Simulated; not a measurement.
# C₂H₉BSi: single points with varied inputs, part 2 of 2

Gaussian basis; the settings change from run to run.

## 8. PBE0-DH/6-31G

This run has coordinates scaled by 1.05.

in.yaml reads:

```yaml
crystal:
  periodic: [false, false, false]
  atoms:
    - {symbol: B, position_ang: [-1.374169, 2.297698, -0.573989]}
    - {symbol: Si, position_ang: [-0.898851, 0.249814, -0.399996]}
    - {symbol: C, position_ang: [0.888168, -0.162936, 0.334501]}
    - {symbol: C, position_ang: [1.174713, -1.729739, 0.501330]}
    - {symbol: H, position_ang: [-2.389646, 2.655649, -1.222074]}
    - {symbol: H, position_ang: [-0.704398, 3.205305, -0.018827]}
    - {symbol: H, position_ang: [-1.076928, -0.471097, -1.782740]}
    - {symbol: H, position_ang: [-2.001130, -0.349464, 0.550930]}
    - {symbol: H, position_ang: [1.676785, 0.316900, -0.352168]}
    - {symbol: H, position_ang: [0.986107, 0.374930, 1.346699]}
    - {symbol: H, position_ang: [1.100527, -2.277599, -0.504593]}
    - {symbol: H, position_ang: [0.417065, -2.219179, 1.211158]}
    - {symbol: H, position_ang: [2.223178, -1.926822, 0.925205]}
basis:
  gaussian: {orbitals: 6-31G}
hamiltonian: {xc: {name: PBE0-DH}}
output: {forces: true}
```

Command:

```sh
$ dft run in.yaml --threads 4 --pin off --events-out ev --progress --plain --max-ram 10444MiB
```

Standard output, shortened:

```text
Functional definition: PBE0-DH
  name "PBE0-DH"
  cite "Brémond & Adamo, J. Chem. Phys. 135, 024106 (2011) doi:10.1063/1.3604569"
  cite "Perdew, Burke & Ernzerhof, Phys. Rev. Lett. 77, 3865 (1996) doi:10.1103/PhysRevLett.77.3865"
[...]
808 factors; integrals over basis functions are off by at most 2.5e-4 eV
[...]
mean field -10761.12800085 eV, -395.4641598766 hartree, gradient 7.9e-6 eV, S^2 0.000000; 0 other end points of the search recorded, 0 dependent functions left out
8 core orbitals not correlated: weight in the atoms' cores, before any rotation towards them, 1.000 or more for the frozen orbitals, at most 0.000 for the correlated occupied ones
reference -10761.12801666 eV, -395.4641604576 hartree; 12, 12 occupied and 38, 38 virtual orbitals, 808 factors
second order -10.33782099 eV of doubles, -0.00000000 eV of singles
[...]
Atom 3 at     1.174713    -1.729739     0.501330 Å, force    -0.063671    -0.126048    -0.018390 eV/Å
Atom 4 at    -2.389646     2.655649    -1.222074 Å, force     1.065201    -0.416225     0.671435 eV/Å
Atom 5 at    -0.704398     3.205305    -0.018827 Å, force    -0.674609    -0.995440    -0.572535 eV/Å
Atom 6 at    -1.076928    -0.471097    -1.782740 Å, force     0.118511     0.426199     0.824978 eV/Å
Atom 7 at    -2.001130    -0.349464     0.550930 Å, force     0.671807     0.312008    -0.552921 eV/Å
Atom 8 at     1.676785     0.316900    -0.352168 Å, force    -1.109913    -0.768943     0.962245 eV/Å
Atom 9 at     0.986107     0.374930     1.346699 Å, force    -0.140881    -0.852075    -1.415796 eV/Å
Atom 10 at     1.100527    -2.277599    -0.504593 Å, force     0.099330     0.873788     1.426985 eV/Å
Atom 11 at     0.417065    -2.219179     1.211158 Å, force     1.074231     0.788967    -1.016925 eV/Å
Atom 12 at     2.223178    -1.926822     0.925205 Å, force    -1.513194     0.383184    -0.613701 eV/Å
Dipole moment:     0.135489     0.049185     0.044779 e Å
```

Run time: 1.6 s. Hardware: 4 threads of Arm Neoverse V2, shared host.

Largest force 1.677 eV/Å, dipole 0.72 D.

## 9. BLYP/6-31G*

Set apart from the defaults: a grid of angular degree 47, D4 dispersion, the search for lower states set to full.

in.yaml reads:

```yaml
crystal:
  periodic: [false, false, false]
  atoms:
    - {symbol: B, position_ang: [-1.308733, 2.188283, -0.546656]}
    - {symbol: Si, position_ang: [-0.856048, 0.237918, -0.380949]}
    - {symbol: C, position_ang: [0.845875, -0.155177, 0.318572]}
    - {symbol: C, position_ang: [1.118774, -1.647370, 0.477457]}
    - {symbol: H, position_ang: [-2.275853, 2.529189, -1.163880]}
    - {symbol: H, position_ang: [-0.670855, 3.052671, -0.017931]}
    - {symbol: H, position_ang: [-1.025646, -0.448664, -1.697847]}
    - {symbol: H, position_ang: [-1.905838, -0.332822, 0.524695]}
    - {symbol: H, position_ang: [1.596938, 0.301809, -0.335399]}
    - {symbol: H, position_ang: [0.939149, 0.357076, 1.282571]}
    - {symbol: H, position_ang: [1.048121, -2.169142, -0.480565]}
    - {symbol: H, position_ang: [0.397205, -2.113504, 1.153484]}
    - {symbol: H, position_ang: [2.117312, -1.835069, 0.881148]}
basis:
  gaussian: {orbitals: "6-31G*", final_grid: {core_spheres: 20, valence_spheres: 16, degree: 47}}
hamiltonian: {xc: {name: BLYP}, dispersion: d4}
scf: {lower_state_search: full}
```

Launched as before.

Standard output:

```text
Functional definition: BLYP
  name "BLYP"
  cite "Becke, Phys. Rev. A 38, 3098 (1988) doi:10.1103/PhysRevA.38.3098"
  cite "Lee, Yang & Parr, Phys. Rev. B 37, 785 (1988) doi:10.1103/PhysRevB.37.785"
  parameter beta = 0.0042
  parameter a = 0.04918
  parameter b = 0.132
  parameter c = 0.2533
  parameter d = 0.349
  exchange = b88_x(beta = beta)
  correlation = lyp_c(a = a, b = b, c = c, d = d)
1085 factors; their error is unknown
mean field evaluation 1: about -10761.8350 eV, gradient 5.9e1 eV
mean field evaluation 2: about -10744.3309 eV, gradient 9.6e1 eV
mean field evaluation 4: about -10770.7566 eV, gradient 5.4e0 eV
mean field evaluation 8: about -10770.7567 eV, gradient 3.2e-1 eV
mean field evaluation 16: about -10761.7318 eV, gradient 5.9e1 eV
mean field -10770.75696448 eV, -395.8180177633 hartree, gradient 2.0e-5 eV, S^2 0.000000; 0 other end points of the search recorded, 0 dependent functions left out
reference -10770.75730117 eV, -395.8180301364 hartree; 20, 20 occupied and 62, 62 virtual orbitals, 1085 factors
Total energy: -10771.26318589 eV, -395.8366210572 hartree
```

Run time: 1.2 s. Hardware: 4 threads of Arm Neoverse V2, shared host.

## 10. r2SCAN50/6-31G*

Set apart from the defaults: coordinates scaled by 0.92.

in.yaml reads:

```yaml
crystal:
  periodic: [false, false, false]
  atoms:
    - {symbol: B, position_ang: [-1.204034, 2.013221, -0.502924]}
    - {symbol: Si, position_ang: [-0.787564, 0.218885, -0.350473]}
    - {symbol: C, position_ang: [0.778205, -0.142763, 0.293087]}
    - {symbol: C, position_ang: [1.029272, -1.515581, 0.439260]}
    - {symbol: H, position_ang: [-2.093785, 2.326854, -1.070770]}
    - {symbol: H, position_ang: [-0.617187, 2.808458, -0.016496]}
    - {symbol: H, position_ang: [-0.943594, -0.412771, -1.562020]}
    - {symbol: H, position_ang: [-1.753371, -0.306197, 0.482720]}
    - {symbol: H, position_ang: [1.469183, 0.277664, -0.308567]}
    - {symbol: H, position_ang: [0.864017, 0.328510, 1.179965]}
    - {symbol: H, position_ang: [0.964271, -1.995611, -0.442120]}
    - {symbol: H, position_ang: [0.365428, -1.944424, 1.061205]}
    - {symbol: H, position_ang: [1.947927, -1.688263, 0.810656]}
basis:
  gaussian: {orbitals: "6-31G*"}
hamiltonian: {xc: {name: r2SCAN50}}
```

The command is unchanged.

Standard output, shortened:

```text
Functional definition: r2SCAN50
  name "r2SCAN50"
  cite "Bursch, Neugebauer, Ehlert & Grimme, J. Chem. Phys. 156, 134105 (2022) doi:10.1063/5.0086040"
  cite "Furness, Kaplan, Ning, Perdew & Sun, J. Phys. Chem. Lett. 11, 8208 (2020) doi:10.1021/acs.jpclett.0c02405"
  cite "Furness, Kaplan, Ning, Perdew & Sun, J. Phys. Chem. Lett. 11, 9248 (2020) doi:10.1021/acs.jpclett.0c03077"
  parent r2scan
[...]
879 factors; integrals over basis functions are off by at most 1.2e-3 eV
[...]
mean field -10768.08716722 eV, -395.7199045238 hartree, gradient 4.9e-5 eV, S^2 0.000000; 0 other end points of the search recorded, 0 dependent functions left out
reference -10768.08717234 eV, -395.7199047120 hartree; 20, 20 occupied and 62, 62 virtual orbitals, 879 factors
Total energy: -10768.08717234 eV, -395.7199047120 hartree
```

Run time: 1.8 s. Hardware: 4 threads of Arm Neoverse V2, shared host.

## 11. The runs in one table

| level | charge | multiplicity | geometry | functions | energy (eV) | time |
| --- | --- | --- | --- | --- | --- | --- |
| B3LYP/cc-pVTZ-DK | 0 | 1 | relaxed | 250 | -10793.590 | 2.2 s |
| r2SCAN50/6-31G* | 0 | 1 | relaxed | 82 | -10770.109 | 3.7 s |
| rPW86-PBE/cc-pVDZ | 0 | 1 | shaken | 105 | -10788.358 | 2.5 s |
| HF/cc-pVTZ-DK | 0 | 1 | relaxed | 250 | -10755.152 | 16 s |
| wB97M-V/cc-pVTZ | -1 | 2 | shaken | 250 | -10768.888 | 17 s |
| MP2/STO-3G | 0 | 3 | relaxed | 33 | -10612.758 | 0.3 s |
| PBE0-DH/6-31G | 0 | 1 | scaled | 58 | -10762.420 | 1.6 s |
| BLYP/6-31G* | 0 | 1 | relaxed | 82 | -10771.263 | 1.2 s |
| r2SCAN50/6-31G* | 0 | 1 | scaled | 82 | -10768.087 | 1.8 s |

## 12. Results

The summary covers parts 1 to 2.

| quantity | value |
| --- | --- |
| runs | 9 |
| quickest | MP2/STO-3G, 0.3 s |
| slowest | wB97M-V/cc-pVTZ, 17 s |
| spread of total energies, same state and geometry | 38.4 eV |
| dipole, same state and geometry | 0.77 to 0.81 D |

In words: wB97M-V/cc-pVTZ took 55 times as long as MP2/STO-3G. The jobs differ in tasks and options as well as level. The totals spread over 38 eV; they can't be compared across methods or bases. Some of these runs are scalar-relativistic and others not, which shifts the totals of all-electron atoms past neon by several eV an atom and more; core potentials, where a basis has them, take the core out of the total altogether. At the PBE0-D4/def2-TZVP geometry and in the same state, the sound runs without point charges leave forces up to 0.59 eV/Å (HF/cc-pVTZ-DK), against 3.0 eV/Å where the atoms were moved.
